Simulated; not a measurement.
Predict the output of the script below (the DFT code, driven from Python).

`disp.py`
```python
import logging
import sys

import dft as az
import numpy as np

logging.basicConfig(stream=sys.stdout, format="[%(levelname)s] %(message)s")
logger = logging.getLogger("calc")
logger.setLevel(logging.INFO)

vectors0 = np.array([
    [2.03567699, 1.17529866, 6.4684081],
    [-2.03567699, 1.17529866, 6.4684081],
    [0.0, -2.35059732, 6.4684081],
])
sites = [
    ("Li", (0.5, 0.5, 0.5), 0.0),
    ("Tb", (0.0, 0.0, 0.0), 6),
    ("Se", (0.24890852, 0.24890852, 0.24890852), 0.0),
    ("Se", (0.75109148, 0.75109148, 0.75109148), 0.0),
]


def crystal_on(cell):
    crystal = az.Crystal(lattice=az.Lattice.of(cell))
    for symbol, position, moment in sites:
        crystal = crystal.atom(symbol, position, moment=moment or None)
    return crystal

atoms = [(site[0], site[1]) for site in sites]
print("dispersion energy and pressure at linear scale factors", (0.97, 1.0, 1.03, 1.06))
for functional in (az.Functional.HSE06, az.Functional.PBE):
    for method in ("d3bj", "d4"):
        damping = az.dispersion_damping(method=method, xc=functional)
        line = []
        for scale in (0.97, 1.0, 1.03, 1.06):
            term = az.pairwise_dispersion(vectors=(vectors0 * scale).tolist(), atoms=atoms, damping=damping, periodic=(True, True, True))
            line.append(f"{term.energy_ev / len(atoms):.4f} eV/atom, {np.trace(term.stress_gpa) / 3:.2f} GPa")
        print(functional.value, method, "|", " | ".join(line))
print("charges of the D4 model in the last cell:", np.round(term.partial_charges_e, 3))
```

`python disp.py` gives:
```text
dispersion energy and pressure at linear scale factors (0.97, 1.0, 1.03, 1.06)
hse06 d3bj | -0.4809 eV/atom, -3.73 GPa | -0.4378 eV/atom, -3.10 GPa | -0.3997 eV/atom, -2.59 GPa | -0.3658 eV/atom, -2.18 GPa
hse06 d4 | -0.2594 eV/atom, -1.94 GPa | -0.2367 eV/atom, -1.65 GPa | -0.2163 eV/atom, -1.41 GPa | -0.1978 eV/atom, -1.18 GPa
pbe d3bj | -0.3651 eV/atom, -2.88 GPa | -0.3318 eV/atom, -2.41 GPa | -0.3021 eV/atom, -2.02 GPa | -0.2757 eV/atom, -1.70 GPa
pbe d4 | -0.2738 eV/atom, -2.12 GPa | -0.2491 eV/atom, -1.80 GPa | -0.2268 eV/atom, -1.53 GPa | -0.2068 eV/atom, -1.27 GPa
charges of the D4 model in the last cell: [ 0.541  0.821 -0.681 -0.681]
```

The structure comes from a database and needn't be a stable phase.

The run behind this (4 atoms in its input) needed 1 s on one thread of Arm Neoverse V1. The host was shared with other jobs. The program was a development build.
